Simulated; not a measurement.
**CdPbS2: the effect of exact exchange**

Crystal: CdPbS2.

```
Pb Cd S
1.0
     2.03929    1.17738    6.62259
    -2.03929    1.17738    6.62259
     0.00000   -2.35477    6.62259
Pb Cd S
1 1 2
Direct
  0.50000 0.50000 0.50000
  0.00000 0.00000 0.00000
  0.25872 0.25872 0.25872
  0.74128 0.74128 0.74128
```

The cell comes from a database or a generator and needn't be the stable form of this composition.

Alike in all runs:

| Item | Value |
| --- | --- |
| Program | unnamed code |
| Task | single point |
| Functional | HSE06 form with a typed share of exact exchange |
| Potentials or basis | built-in PAW |
| Cutoff | 420 eV (not typed: the program's choice for these potentials) |
| k mesh | 4 × 4 × 4 |
| Occupations | fermi-dirac, width 0.05 eV |
| Spin | no spin polarisation |

| exact exchange | gap on the mesh (eV) | pressure (GPa) |
| --- | --- | --- |
| 0.05 | 1.09 | -0.5 |
| 0.1 | 1.21 | -0.8 |
| 0.15 | 1.34 | -1.1 |
| 0.2 | ? | ? |
| 0.25 | 1.61 | -1.6 |
| 0.3 | 1.75 | -1.8 |
| 0.4 | 2.04 | -2.3 |
| 0.5 | 2.34 | -2.8 |

Q: What does the run with exact exchange 0.2 give?

A: gap on the mesh 1.47 eV; pressure -1.3 GPa.

Worked out: A parabola through the other rows of the gap on the mesh, of slope 2.68 eV per unit of exact exchange there, gives 1.47 eV, against the run's 1.47. A straight line through the other rows of the pressure, of slope -5.03 GPa per unit of exact exchange, gives -1.3 GPa, against the run's -1.3.

Caveats: all runs use coarse meshes; spin-orbit coupling is left out, which as a rule narrows the gap of such compounds by several tenths of an eV; the PAW data sets come from PBE, with cores solved anew for the run's functional, which leaves a small shift of forces and pressure; the thresholds are loose for stress.

A k mesh can miss the band edges.

Run times: 8 timed runs behind this (inputs of 4 atoms) took 23 to 33 s of wall time each (median 26 s), on 2 threads of Intel Xeon 6975P-C (Granite Rapids). Launch command: `dft run input.yaml --threads 2 --pin off --max-ram 5632MiB --backend cpu --events-out ev --progress --plain --runs-dir out`. The hosts were shared with other jobs. The program was a development build.
